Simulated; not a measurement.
# The zirconium atom (triplet): density functionals in def2-QZVPP

What do functionals of several rungs give for the zirconium atom (triplet)?

Computed with an electronic-structure code, Gaussian basis. Level: def2-QZVPP, all electrons in the functionals, frozen cores in the correlation of double hybrids and RPA.

To be run: SPW92, PBE, BLYP, revPBE, r2SCAN, B97M-V, PBE0, B3LYP, r2SCANh, r2SCAN0, BHLYP, CAM-B3LYP, wB97X-V, wB97M-V, HSE06, B2PLYP, PBE-QIDH.

**1. The atom**

A free atom, in its lowest state of this spin that the program finds. No spin-orbit coupling is included. Elements past krypton take def2 core potentials.

1 atom, charge 0, spin multiplicity 3.

No dispersion term is added; B97M-V, wB97X-V, wB97M-V hold VV10 nonlocal correlation. B3LYP takes the VWN-RPA correlation. HSE06 is the plane-wave form.

**2. SPW92 (unrestricted)**

Contents of in.yaml:

```yaml
crystal:
  periodic: [false, false, false]
  atoms:
    - {symbol: Zr, position_ang: [0.000000, 0.000000, 0.000000]}
basis:
  gaussian: {orbitals: "def2-QZVPP.json"}
magnetization: {spin_polarized: true, initial_magnetization: 2}
hamiltonian: {xc: {name: SPW92}}
```

Started as:

```console
$ dft run in.yaml --threads 1 --pin off --events-out ev --progress --plain --max-ram 2611MiB
```

Output:

```text
Functional definition: SPW92
  name "SPW92"
  cite "Dirac, Proc. Camb. Phil. Soc. 26, 376 (1930) doi:10.1017/S0305004100016108"
  cite "Slater, Phys. Rev. 81, 385 (1951) doi:10.1103/PhysRev.81.385"
  cite "Perdew & Wang, Phys. Rev. B 45, 13244 (1992) doi:10.1103/PhysRevB.45.13244"
  exchange = slater_x
  correlation = pw_c
370 factors; their error is unknown
mean field evaluation 1: about -1271.6139 eV, gradient 8.6e0 eV
mean field evaluation 2: about -1270.9310 eV, gradient 1.4e1 eV
mean field evaluation 4: about -1272.3724 eV, gradient 2.0e0 eV
mean field evaluation 8: about -1272.4010 eV, gradient 5.0e-2 eV
mean field evaluation 16: about -1272.4000 eV, gradient 2.5e-3 eV
mean field evaluation 32: about -1272.2297 eV, gradient 9.3e-3 eV
mean field evaluation 64: about -1272.4000 eV, gradient 4.8e-3 eV
mean field evaluation 96: about -1272.3819 eV, gradient 2.3e-1 eV
mean field evaluation 128: about -1272.3527 eV, gradient 5.3e-1 eV
mean field evaluation 160: about -1271.1207 eV, gradient 9.8e-1 eV
mean field evaluation 192: about -1272.3933 eV, gradient 2.0e-1 eV
mean field -1272.40004853 eV, -46.7598393198 hartree, gradient 3.5e-6 eV, S^2 2.003433; 10 other end points of the search recorded, 0 dependent functions left out
reference -1272.40007393 eV, -46.7598402530 hartree; 7, 5 occupied and 74, 76 virtual orbitals, 370 factors
Total energy: -1272.40007393 eV, -46.7598402530 hartree
```

Wall time 9.5 s (1 thread of Intel Xeon, shared host).

From the report: ⟨S²⟩ of the determinant 2.003 (pure triplet: 2.00).

**3. PBE (unrestricted)**

Changes to in.yaml since step 2:

```diff
@@ -7,2 +7,3 @@
 magnetization: {spin_polarized: true, initial_magnetization: 2}
-hamiltonian: {xc: {name: SPW92}}
+hamiltonian: {xc: {name: PBE}}
+output: {orbitals: {seedname: orbitals}}
```

Launched as before.

Output:

```text
Functional definition: PBE
  name "PBE"
  cite "Perdew, Burke & Ernzerhof, Phys. Rev. Lett. 77, 3865 (1996) doi:10.1103/PhysRevLett.77.3865"
  parent pbe
  parameter kappa = 0.804
  parameter beta = 0.06672455060314922
  exchange = pbe_x(kappa = kappa, mu = beta*pi^2/3)
  correlation = pbe_c(beta = beta)
370 factors; their error is unknown
mean field evaluation 1: about -1271.7761 eV, gradient 1.9e1 eV
mean field evaluation 2: about -1265.8261 eV, gradient 3.2e1 eV
mean field evaluation 4: about -1276.0170 eV, gradient 5.3e0 eV
mean field evaluation 8: about -1276.2255 eV, gradient 2.1e-1 eV
mean field evaluation 16: about -1276.2727 eV, gradient 3.9e-3 eV
mean field evaluation 32: about -1276.2340 eV, gradient 4.2e-2 eV
mean field evaluation 64: about -1276.2341 eV, gradient 1.2e-3 eV
mean field evaluation 96: about -1276.2029 eV, gradient 4.7e-1 eV
mean field evaluation 128: about -1274.6808 eV, gradient 8.6e0 eV
mean field evaluation 160: about -1276.2224 eV, gradient 2.4e-1 eV
mean field evaluation 192: about -1276.1739 eV, gradient 7.2e-1 eV
mean field evaluation 224: about -1276.2734 eV, gradient 7.4e-2 eV
mean field -1276.27271582 eV, -46.9021572175 hartree, gradient 4.7e-6 eV, S^2 2.440205; 17 other end points of the search recorded, 0 dependent functions left out
reference -1276.27274236 eV, -46.9021581929 hartree; 7, 5 occupied and 74, 76 virtual orbitals, 370 factors
Total energy: -1276.27274236 eV, -46.9021581929 hartree
```

It took 25 s on 1 thread of Intel Xeon, shared host.

From the report: ⟨S²⟩ of the determinant 2.440 (pure triplet: 2.00).

**4. BLYP (unrestricted)**

Changes to in.yaml since step 3:

```diff
@@ -7,3 +7,2 @@
 magnetization: {spin_polarized: true, initial_magnetization: 2}
-hamiltonian: {xc: {name: PBE}}
-output: {orbitals: {seedname: orbitals}}
+hamiltonian: {xc: {name: BLYP}}
```

Same command.

Output:

```text
Functional definition: BLYP
  name "BLYP"
  cite "Becke, Phys. Rev. A 38, 3098 (1988) doi:10.1103/PhysRevA.38.3098"
  cite "Lee, Yang & Parr, Phys. Rev. B 37, 785 (1988) doi:10.1103/PhysRevB.37.785"
  parameter beta = 0.0042
  parameter a = 0.04918
  parameter b = 0.132
  parameter c = 0.2533
  parameter d = 0.349
  exchange = b88_x(beta = beta)
  correlation = lyp_c(a = a, b = b, c = c, d = d)
370 factors; their error is unknown
mean field evaluation 1: about -1274.4081 eV, gradient 9.5e0 eV
mean field evaluation 2: about -1273.8690 eV, gradient 1.4e1 eV
mean field evaluation 4: about -1275.4259 eV, gradient 2.5e0 eV
mean field evaluation 8: about -1275.4775 eV, gradient 1.6e-1 eV
mean field evaluation 16: about -1275.4769 eV, gradient 3.0e-3 eV
mean field evaluation 32: about -1274.6804 eV, gradient 6.5e0 eV
mean field evaluation 64: about -1275.0872 eV, gradient 1.6e0 eV
mean field evaluation 96: about -1275.4769 eV, gradient 8.7e-3 eV
mean field evaluation 128: about -1275.2159 eV, gradient 3.3e0 eV
mean field evaluation 160: about -1275.3781 eV, gradient 2.7e-1 eV
mean field evaluation 192: about -1275.4769 eV, gradient 2.0e-4 eV
mean field -1275.47686328 eV, -46.8729101764 hartree, gradient 6.2e-6 eV, S^2 2.003468; 11 other end points of the search recorded, 0 dependent functions left out
reference -1275.47705041 eV, -46.8729170530 hartree; 7, 5 occupied and 74, 76 virtual orbitals, 370 factors
Total energy: -1275.47705041 eV, -46.8729170530 hartree
```

It took 18 s on 1 thread of Intel Xeon, shared host.

From the report: ⟨S²⟩ of the determinant 2.003 (pure triplet: 2.00).

**5. revPBE (unrestricted)**

Changes to in.yaml since step 4:

```diff
@@ -7,2 +7,2 @@
 magnetization: {spin_polarized: true, initial_magnetization: 2}
-hamiltonian: {xc: {name: BLYP}}
+hamiltonian: {xc: {name: revPBE}}
```

The command is unchanged.

Output:

```text
Functional definition: revPBE
  name "revPBE"
  cite "Zhang & Yang, Phys. Rev. Lett. 80, 890 (1998) doi:10.1103/PhysRevLett.80.890"
  cite "Perdew, Burke & Ernzerhof, Phys. Rev. Lett. 77, 3865 (1996) doi:10.1103/PhysRevLett.77.3865"
  parameter kappa = 1.245
  parameter beta = 0.06672455060314922
  exchange = pbe_x(kappa = kappa, mu = beta*pi^2/3)
  correlation = pbe_c(beta = beta)
370 factors; their error is unknown
mean field evaluation 1: about -1272.6863 eV, gradient 1.9e1 eV
mean field evaluation 2: about -1259.4576 eV, gradient 3.5e1 eV
mean field evaluation 4: about -1276.9666 eV, gradient 4.3e0 eV
mean field evaluation 8: about -1277.1261 eV, gradient 2.1e-1 eV
mean field evaluation 16: about -1277.1368 eV, gradient 8.3e-3 eV
mean field evaluation 32: about -1277.1600 eV, gradient 1.5e0 eV
mean field evaluation 64: about -1277.1732 eV, gradient 2.6e-4 eV
mean field evaluation 96: about -1277.1468 eV, gradient 4.2e-1 eV
mean field evaluation 128: about -1277.2377 eV, gradient 4.1e-2 eV
mean field evaluation 160: about -1275.2793 eV, gradient 8.7e0 eV
mean field evaluation 192: about -1276.2101 eV, gradient 9.6e-1 eV
mean field evaluation 224: about -1277.2375 eV, gradient 7.4e-2 eV
mean field -1277.23797188 eV, -46.9376297236 hartree, gradient 5.6e-6 eV, S^2 2.550582; 17 other end points of the search recorded, 0 dependent functions left out
reference -1277.23800487 eV, -46.9376309360 hartree; 7, 5 occupied and 74, 76 virtual orbitals, 370 factors
Total energy: -1277.23800487 eV, -46.9376309360 hartree
```

Run time: 25 s. Hardware: 1 thread of Intel Xeon, shared host.

From the report: ⟨S²⟩ of the determinant 2.551 (pure triplet: 2.00). The determinant is far from a pure spin state, so its energy mixes those of several spin states (harmless only where they are near-degenerate, as at dissociation).

**6. r2SCAN (unrestricted)**

Changes to in.yaml since step 5:

```diff
@@ -7,2 +7,2 @@
 magnetization: {spin_polarized: true, initial_magnetization: 2}
-hamiltonian: {xc: {name: revPBE}}
+hamiltonian: {xc: {name: r2SCAN}}
```

Same command.

Output:

```text
Functional definition: r2SCAN
  name "r2SCAN"
  cite "Furness, Kaplan, Ning, Perdew & Sun, J. Phys. Chem. Lett. 11, 8208 (2020) doi:10.1021/acs.jpclett.0c02405"
  cite "Furness, Kaplan, Ning, Perdew & Sun, J. Phys. Chem. Lett. 11, 9248 (2020) doi:10.1021/acs.jpclett.0c03077"
  parent r2scan
  parameter k0 = 0.174
  parameter k1 = 0.065
  parameter a1 = 4.9479
  exchange = r2scan_x(k0 = k0, k1 = k1, a1 = a1)
  correlation = r2scan_c
370 factors; their error is unknown
mean field evaluation 1: about -1275.3438 eV, gradient 8.6e0 eV
mean field evaluation 2: about -1275.1776 eV, gradient 1.2e1 eV
mean field evaluation 4: about -1276.3527 eV, gradient 2.0e0 eV
mean field evaluation 8: about -1276.5299 eV, gradient 4.8e-1 eV
mean field evaluation 16: about -1276.5859 eV, gradient 5.8e-2 eV
mean field evaluation 32: about -1276.6794 eV, gradient 6.6e-6 eV
mean field evaluation 64: about -1276.5860 eV, gradient 1.5e-3 eV
mean field evaluation 96: about -1276.4528 eV, gradient 7.1e-1 eV
mean field evaluation 128: about -1276.0863 eV, gradient 4.0e0 eV
mean field evaluation 160: about -1276.6796 eV, gradient 1.1e-5 eV
mean field evaluation 192: about -1276.1228 eV, gradient 4.3e0 eV
mean field evaluation 224: about -1276.6794 eV, gradient 4.7e-6 eV
mean field -1276.67958225 eV, -46.9171092831 hartree, gradient 1.0e-5 eV, S^2 2.653190; 25 other end points of the search recorded, 0 dependent functions left out
reference -1276.67961081 eV, -46.9171103329 hartree; 7, 5 occupied and 74, 76 virtual orbitals, 370 factors
Total energy: -1276.67961081 eV, -46.9171103329 hartree
```

It took 47 s on 1 thread of Intel Xeon, shared host.

From the report: ⟨S²⟩ of the determinant 2.653 (pure triplet: 2.00). The determinant is far from a pure spin state, so its energy mixes those of several spin states (harmless only where they are near-degenerate, as at dissociation).

**7. B97M-V (unrestricted)**

Changes to in.yaml since step 6:

```diff
@@ -7,2 +7,2 @@
 magnetization: {spin_polarized: true, initial_magnetization: 2}
-hamiltonian: {xc: {name: r2SCAN}}
+hamiltonian: {xc: {name: B97M-V}}
```

The command is unchanged.

Output:

```text
Functional definition: B97M-V
  name "B97M-V"
  cite "Mardirossian & Head-Gordon, J. Chem. Phys. 142, 074111 (2015) doi:10.1063/1.4907719"
  cite "Becke, J. Chem. Phys. 107, 8554 (1997) doi:10.1063/1.475007"
  cite "Vydrov & Van Voorhis, J. Chem. Phys. 133, 244103 (2010) doi:10.1063/1.3521275"
  # Of w^i u^j: cxij and so on, Table III.
  parameter cx00 = 1.000
  parameter cx01 = 1.308
  parameter cx02 = 1.901
  parameter cx10 = 0.416
  parameter cx11 = 3.070
  parameter css00 = 1.000
  parameter css02 = -1.855
  parameter css10 = -5.668
  parameter css32 = -20.497
  parameter css42 = -20.364
  parameter cos00 = 1.000
  parameter cos01 = 1.573
  parameter cos03 = -6.298
  parameter cos10 = 2.535
  parameter cos32 = -6.427
  parameter b = 6.0
  parameter c = 0.01
  gx(w, u) = cx00 + cx01*u + cx02*u^2 + (cx10 + cx11*u)*w
  gss(w, u) = css00 + css02*u^2 + css10*w + (css32*w^3 + css42*w^4)*u^2
  gos(w, u) = cos00 + cos01*u + cos03*u^3 + cos10*w + cos32*w^3*u^2
  exchange = spin_sum(e_x_unif_s*gx(b97_w, b97_u_x))
  correlation = spin_sum(e_c_pw_mod_same_spin*gss(b97_w, b97_u_same))
      + integral(e_c_pw_mod_opposite_spin*gos(b97_w_opposite, b97_u_opposite)) + vv10(b, c)
370 factors; their error is unknown
mean field evaluation 1: about -1275.3071 eV, gradient 8.4e0 eV
mean field evaluation 2: about -1275.0391 eV, gradient 1.2e1 eV
mean field evaluation 4: about -1276.3639 eV, gradient 2.2e0 eV
mean field evaluation 8: about -1276.4839 eV, gradient 1.1e-1 eV
mean field evaluation 16: about -1276.4823 eV, gradient 1.4e-3 eV
mean field evaluation 32: about -1275.5673 eV, gradient 6.4e0 eV
mean field evaluation 64: about -1276.4812 eV, gradient 2.7e-1 eV
mean field evaluation 96: about -1276.4859 eV, gradient 7.7e-2 eV
mean field evaluation 128: about -1276.3277 eV, gradient 5.2e0 eV
mean field evaluation 160: about -1274.8443 eV, gradient 7.6e0 eV
mean field evaluation 192: about -1276.4823 eV, gradient 3.8e-6 eV
mean field evaluation 224: about -1276.4823 eV, gradient 2.3e-4 eV
mean field -1276.48231592 eV, -46.9098598793 hartree, gradient 1.6e-5 eV, S^2 2.006123; 10 other end points of the search recorded, 0 dependent functions left out
reference -1276.48235504 eV, -46.9098613169 hartree; 7, 5 occupied and 74, 76 virtual orbitals, 370 factors
Total energy: -1276.48235504 eV, -46.9098613169 hartree
```

It took 46 s on 1 thread of Intel Xeon, shared host; peak memory 0.29 GiB.

From the report: ⟨S²⟩ of the determinant 2.006 (pure triplet: 2.00).

**8. PBE0 (unrestricted)**

Changes to in.yaml since step 7:

```diff
@@ -7,2 +7,3 @@
 magnetization: {spin_polarized: true, initial_magnetization: 2}
-hamiltonian: {xc: {name: B97M-V}}
+hamiltonian: {xc: {name: PBE0}}
+output: {orbitals: {seedname: orbitals}}
```

Same command.

Output:

```text
Functional definition: PBE0
  name "PBE0"
  cite "Adamo & Barone, J. Chem. Phys. 110, 6158 (1999) doi:10.1063/1.478522"
  cite "Perdew, Burke & Ernzerhof, Phys. Rev. Lett. 77, 3865 (1996) doi:10.1103/PhysRevLett.77.3865"
  parent pbe
  parameter a = 0.25
  parameter kappa = 0.804
  parameter beta = 0.06672455060314922
  exchange = (1 - a)*pbe_x(kappa = kappa, mu = beta*pi^2/3) + a*exact_x
  correlation = pbe_c(beta = beta)
434 factors; their error is unknown
mean field evaluation 1: about -1275.0069 eV, gradient 7.4e0 eV
mean field evaluation 2: about -1275.3362 eV, gradient 3.4e0 eV
mean field evaluation 4: about -1275.4814 eV, gradient 8.2e-1 eV
mean field evaluation 8: about -1275.6897 eV, gradient 6.2e-1 eV
mean field evaluation 16: about -1275.7615 eV, gradient 8.2e-4 eV
mean field evaluation 32: about -1275.0069 eV, gradient 7.4e0 eV
mean field evaluation 64: about -1275.7468 eV, gradient 7.3e-1 eV
mean field evaluation 96: about -1275.7709 eV, gradient 9.3e-4 eV
mean field evaluation 128: about -1275.7608 eV, gradient 9.2e-3 eV
mean field evaluation 160: about -1275.7708 eV, gradient 6.7e-2 eV
mean field evaluation 192: about -1275.7709 eV, gradient 1.0e-3 eV
mean field -1275.77085089 eV, -46.8837140215 hartree, gradient 2.9e-6 eV, S^2 2.261827; 20 other end points of the search recorded, 0 dependent functions left out
reference -1275.77087070 eV, -46.8837147495 hartree; 7, 5 occupied and 74, 76 virtual orbitals, 434 factors
Total energy: -1275.77087070 eV, -46.8837147495 hartree
```

It took 24 s on 1 thread of Intel Xeon, shared host.

From the report: ⟨S²⟩ of the determinant 2.262 (pure triplet: 2.00).

**9. B3LYP (unrestricted)**

Changes to in.yaml since step 8:

```diff
@@ -7,3 +7,2 @@
 magnetization: {spin_polarized: true, initial_magnetization: 2}
-hamiltonian: {xc: {name: PBE0}}
-output: {orbitals: {seedname: orbitals}}
+hamiltonian: {xc: {name: B3LYP}}
```

The command is unchanged.

Output:

```text
Functional definition: B3LYP
  name "B3LYP"
  cite "Stephens, Devlin, Chabalowski & Frisch, J. Phys. Chem. 98, 11623 (1994) doi:10.1021/j100096a001"
  cite "Becke, Phys. Rev. A 38, 3098 (1988) doi:10.1103/PhysRevA.38.3098"
  cite "Lee, Yang & Parr, Phys. Rev. B 37, 785 (1988) doi:10.1103/PhysRevB.37.785"
  cite "Vosko, Wilk & Nusair, Can. J. Phys. 58, 1200 (1980) doi:10.1139/p80-159"
  parameter a0 = 0.2
  parameter ax = 0.72
  parameter ac = 0.81
  exchange = (1 - a0 - ax)*slater_x + ax*b88_x + a0*exact_x
  correlation = (1 - ac)*vwn_rpa_c + ac*lyp_c
406 factors; their error is unknown
mean field evaluation 1: about -1275.9382 eV, gradient 7.8e0 eV
mean field evaluation 2: about -1276.2843 eV, gradient 4.3e0 eV
mean field evaluation 4: about -1276.4761 eV, gradient 1.0e0 eV
mean field evaluation 8: about -1276.7449 eV, gradient 3.8e-1 eV
mean field evaluation 16: about -1276.7651 eV, gradient 3.7e-2 eV
mean field evaluation 32: about -1276.7652 eV, gradient 2.2e-5 eV
mean field -1276.76520935 eV, -46.9202560212 hartree, gradient 1.0e-5 eV, S^2 2.003812; 6 other end points of the search recorded, 0 dependent functions left out
reference -1276.76535038 eV, -46.9202612039 hartree; 7, 5 occupied and 74, 76 virtual orbitals, 406 factors
Total energy: -1276.76535038 eV, -46.9202612039 hartree
```

It took 5.5 s on 1 thread of Intel Xeon, shared host.

From the report: ⟨S²⟩ of the determinant 2.004 (pure triplet: 2.00).

**10. r2SCANh (unrestricted)**

Changes to in.yaml since step 9:

```diff
@@ -7,2 +7,2 @@
 magnetization: {spin_polarized: true, initial_magnetization: 2}
-hamiltonian: {xc: {name: B3LYP}}
+hamiltonian: {xc: {name: r2SCANh}}
```

Same command.

Output:

```text
Functional definition: r2SCANh
  name "r2SCANh"
  cite "Bursch, Neugebauer, Ehlert & Grimme, J. Chem. Phys. 156, 134105 (2022) doi:10.1063/5.0086040"
  cite "Furness, Kaplan, Ning, Perdew & Sun, J. Phys. Chem. Lett. 11, 8208 (2020) doi:10.1021/acs.jpclett.0c02405"
  cite "Furness, Kaplan, Ning, Perdew & Sun, J. Phys. Chem. Lett. 11, 9248 (2020) doi:10.1021/acs.jpclett.0c03077"
  parent r2scan
  parameter a = 0.1
  parameter k0 = 0.174
  parameter k1 = 0.065
  parameter a1 = 4.9479
  exchange = (1 - a)*r2scan_x(k0 = k0, k1 = k1, a1 = a1) + a*exact_x
  correlation = r2scan_c
370 factors; their error is unknown
mean field evaluation 1: about -1275.1818 eV, gradient 7.9e0 eV
mean field evaluation 2: about -1275.7637 eV, gradient 5.1e0 eV
mean field evaluation 4: about -1276.0366 eV, gradient 1.5e0 eV
mean field evaluation 8: about -1276.2307 eV, gradient 3.6e-1 eV
mean field evaluation 16: about -1276.3201 eV, gradient 1.3e0 eV
mean field evaluation 32: about -1276.2637 eV, gradient 6.3e-2 eV
mean field evaluation 64: about -1274.8719 eV, gradient 8.9e0 eV
mean field evaluation 96: about -1276.3424 eV, gradient 1.1e-1 eV
mean field -1276.34267181 eV, -46.9047280529 hartree, gradient 9.4e-6 eV, S^2 2.613646; 22 other end points of the search recorded, 0 dependent functions left out
reference -1276.34269795 eV, -46.9047290136 hartree; 7, 5 occupied and 74, 76 virtual orbitals, 370 factors
Total energy: -1276.34269795 eV, -46.9047290136 hartree
```

Run time: 28 s. Hardware: 1 thread of Intel Xeon, shared host.

From the report: ⟨S²⟩ of the determinant 2.614 (pure triplet: 2.00). The determinant is far from a pure spin state, so its energy mixes those of several spin states (harmless only where they are near-degenerate, as at dissociation).

**11. r2SCAN0 (unrestricted)**

Changes to in.yaml since step 10:

```diff
@@ -7,2 +7,2 @@
 magnetization: {spin_polarized: true, initial_magnetization: 2}
-hamiltonian: {xc: {name: r2SCANh}}
+hamiltonian: {xc: {name: r2SCAN0}}
```

Same command.

Output:

```text
Functional definition: r2SCAN0
  name "r2SCAN0"
  cite "Bursch, Neugebauer, Ehlert & Grimme, J. Chem. Phys. 156, 134105 (2022) doi:10.1063/5.0086040"
  cite "Furness, Kaplan, Ning, Perdew & Sun, J. Phys. Chem. Lett. 11, 8208 (2020) doi:10.1021/acs.jpclett.0c02405"
  cite "Furness, Kaplan, Ning, Perdew & Sun, J. Phys. Chem. Lett. 11, 9248 (2020) doi:10.1021/acs.jpclett.0c03077"
  parent r2scan
  parameter a = 0.25
  parameter k0 = 0.174
  parameter k1 = 0.065
  parameter a1 = 4.9479
  exchange = (1 - a)*r2scan_x(k0 = k0, k1 = k1, a1 = a1) + a*exact_x
  correlation = r2scan_c
434 factors; their error is unknown
mean field evaluation 1: about -1274.9045 eV, gradient 7.1e0 eV
mean field evaluation 2: about -1275.3013 eV, gradient 2.9e0 eV
mean field evaluation 4: about -1275.5070 eV, gradient 1.1e0 eV
mean field evaluation 8: about -1275.7680 eV, gradient 3.5e-1 eV
mean field evaluation 16: about -1275.7975 eV, gradient 2.8e-2 eV
mean field evaluation 32: about -1275.8510 eV, gradient 3.8e-3 eV
mean field evaluation 64: about -1275.5429 eV, gradient 5.1e-2 eV
mean field evaluation 96: about -1275.6128 eV, gradient 6.7e-1 eV
mean field evaluation 128: about -1275.8510 eV, gradient 4.6e-4 eV
mean field evaluation 160: about -1275.8532 eV, gradient 1.5e-2 eV
mean field -1275.85096513 eV, -46.8866581657 hartree, gradient 4.8e-6 eV, S^2 2.535015; 17 other end points of the search recorded, 0 dependent functions left out
reference -1275.85098751 eV, -46.8866589881 hartree; 7, 5 occupied and 74, 76 virtual orbitals, 434 factors
Total energy: -1275.85098751 eV, -46.8866589881 hartree
```

It took 45 s on 1 thread of Intel Xeon, shared host.

From the report: ⟨S²⟩ of the determinant 2.535 (pure triplet: 2.00). The determinant is far from a pure spin state, so its energy mixes those of several spin states (harmless only where they are near-degenerate, as at dissociation).

**12. BHLYP (unrestricted)**

Changes to in.yaml since step 11:

```diff
@@ -7,2 +7,2 @@
 magnetization: {spin_polarized: true, initial_magnetization: 2}
-hamiltonian: {xc: {name: r2SCAN0}}
+hamiltonian: {xc: {name: BHLYP}}
```

The command is unchanged.

Output:

```text
Functional definition: BHLYP
  name "BHLYP"
  cite "Becke, J. Chem. Phys. 98, 1372 (1993) doi:10.1063/1.464304"
  cite "Becke, Phys. Rev. A 38, 3098 (1988) doi:10.1103/PhysRevA.38.3098"
  cite "Lee, Yang & Parr, Phys. Rev. B 37, 785 (1988) doi:10.1103/PhysRevB.37.785"
  parameter a = 0.5
  exchange = (1 - a)*b88_x + a*exact_x
  correlation = lyp_c
486 factors; their error is unknown
mean field evaluation 1: about -1273.9188 eV, gradient 5.4e0 eV
mean field evaluation 2: about -1274.1166 eV, gradient 1.2e0 eV
mean field evaluation 4: about -1274.1402 eV, gradient 1.8e-1 eV
mean field evaluation 8: about -1274.1671 eV, gradient 4.5e-2 eV
mean field evaluation 16: about -1274.1678 eV, gradient 2.7e-3 eV
mean field evaluation 32: about -1273.7598 eV, gradient 3.4e0 eV
mean field -1274.16781285 eV, -46.8248034602 hartree, gradient 1.6e-5 eV, S^2 2.004674; 6 other end points of the search recorded, 0 dependent functions left out
reference -1274.16790757 eV, -46.8248069411 hartree; 7, 5 occupied and 74, 76 virtual orbitals, 486 factors
Total energy: -1274.16790757 eV, -46.8248069411 hartree
```

Wall time 5.5 s (1 thread of Intel Xeon, shared host).

From the report: ⟨S²⟩ of the determinant 2.005 (pure triplet: 2.00).

(Part 1 of 2 ends here.)
